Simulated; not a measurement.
# RuF+ (triplet): trial inputs and their diagnosis

3 inputs are run for RuF+ (triplet) as typed; the log has to tell whether the result can be used and what must change.

Method: the settings change from run to run; program: unnamed code, Gaussian basis.

16 further runs of the same task are left out: 9 for a known fault of the program, 2 that didn't finish, 5 set aside as unsound or not needed.

### Step 1. What is computed

The geometry is a PBE0/def2-TZVP stationary point (not a proven minimum) of the parent state, kept for this charge and spin. No spin-orbit coupling is included. Elements past krypton take def2 core potentials.

2 atoms, charge 1, spin multiplicity 3.

Atoms are counted from 1 here; the program's logs count them from 0.

Bond lengths: Ru1–F2 1.896 Å.

Geometry (Å):

```xyz
2
charge 1, multiplicity 3
Ru    0.0000    0.0000    0.0000
F     0.0000    0.0000    1.8958
```

### Step 2. Try 1

in.yaml reads:

```yaml
crystal:
  periodic: [false, false, false]
  atoms:
    - {symbol: Ru, position_ang: [0.000000, 0.000000, 0.000000]}
    - {symbol: F, position_ang: [0.000000, 0.000000, 1.895800]}
basis:
  gaussian: {orbitals: def2-SVP}
total_charge: 1
magnetization: {spin_polarized: false, initial_magnetization: 2}
hamiltonian: {xc: pbe0}
correlation: {method: sc_nevpt2, electrons: outside_noble_gas, active_space: {window: {electrons: 4, orbitals: 4}}}
```

Run with:

```sh
$ dft run in.yaml --threads 1 --pin off --events-out ev --progress --plain --max-ram 2393MiB
```

The log of the run:

```text
Error: invalid value for `correlation.active_space`: it starts from restricted Hartree–Fock orbitals; set hamiltonian.xc: hf without magnetization.spin_polarized
```

Wall time 0.03 s (1 thread of AMD EPYC, shared host).

**Diagnosis.** The run was refused. An active space is asked on a functional's orbitals. Cure: start from Hartree-Fock.

### Step 3. Try 2

in.yaml reads:

```yaml
crystal:
  periodic: [false, false, false]
  atoms:
    - {symbol: Ru, position_ang: [0.000000, 0.000000, 0.000000]}
    - {symbol: F, position_ang: [0.000000, 0.000000, 1.895800]}
basis:
  gaussian: {orbitals: def2-SVP}
total_charge: 1
magnetization: {spin_polarized: true, initial_magnetization: 2}
correlation: {method: mp2, electrons: outside_noble_gas}
scf: {max_iter: 3}
output: {forces: true}
```

The command is unchanged.

The log of the run:

```text
Error: invalid value for `basis.gaussian`: such a run doesn't read scf.max_iter; remove what it names
```

It took 0.03 s on 1 thread of AMD EPYC, shared host.

What is wrong: The run was refused. The input holds a key that the program doesn't read here. To mend it, remove it or spell it as the reference does.

### Step 4. Try 3

in.yaml reads:

```yaml
crystal:
  periodic: [false, false, false]
  atoms:
    - {symbol: Ru, position_ang: [0.050000, 0.000000, 1.945800]}
    - {symbol: F, position_ang: [0.000000, 0.000000, 1.895800]}
basis:
  gaussian: {orbitals: def2-SVP}
total_charge: 1
magnetization: {spin_polarized: false, initial_magnetization: 2}
hamiltonian: {xc: {name: PBE}, pseudopotentials: {relativity: none}}
correlation: {method: ccsd, electrons: outside_noble_gas}
```

Same command.

The log of the run, cut to the lines that bear on the results:

```text
Functional definition: PBE
  name "PBE"
  cite "Perdew, Burke & Ernzerhof, Phys. Rev. Lett. 77, 3865 (1996) doi:10.1103/PhysRevLett.77.3865"
  parent pbe
[...]
458 factors; integrals over basis functions are off by at most 3.5e-4 eV
[...]
a density is far from that of the atoms, so the factors are made again for it
489 factors; integrals over basis functions are off by at most 5.3e-6 eV
[...]
mean field 22200.10940540 eV, 815.8389728738 hartree, gradient 1.3e-6 eV, S^2 2.000000; 3 other end points of the search recorded, 0 dependent functions left out
[...]
5 core orbitals not correlated: weight in the atoms' cores, before any rotation towards them, 0.118 or more for the frozen orbitals, at most 0.112 for the correlated occupied ones
reference 22229.12116203 eV, 816.9051352649 hartree; 8, 6 occupied and 32, 34 virtual orbitals, 489 factors
second order -5.96708475 eV of doubles, -0.17736643 eV of singles
cycle   1  -5.77861017 eV  change    3.7e-1 eV  update   3.1e-2
[...]
cycle   6  -5.86348792 eV  change   -8.9e-7 eV  update   4.4e-6
Total energy: 22223.25767411 eV, 816.6896560583 hartree
```

Wall time 8 s (1 thread of AMD EPYC, shared host).

**Diagnosis.** The run converged, which proves nothing about the input. One atom lies on top of another. The shortest distance is 0.07 Å, against 1.90 Å in the geometry of step 1. Its energy belongs to another geometry. Cure: restore its position.

### Step 5. Summary

| try | level | ended | cause | time |
| --- | --- | --- | --- | --- |
| 1 | NEVPT2(4,4)/def2-SVP | refused | an active space is asked on a functional's orbitals | 0.03 s |
| 2 | MP2 on UHF/def2-SVP | refused | the input holds a key that the program doesn't read here | 0.03 s |
| 3 | CCSD/def2-SVP | converged | one atom lies on top of another | 8 s |

2 refused, 1 converged. The input that converges on a wrong geometry or spin is the dangerous one: no error points at it, so geometry and ⟨S²⟩ have to be checked.
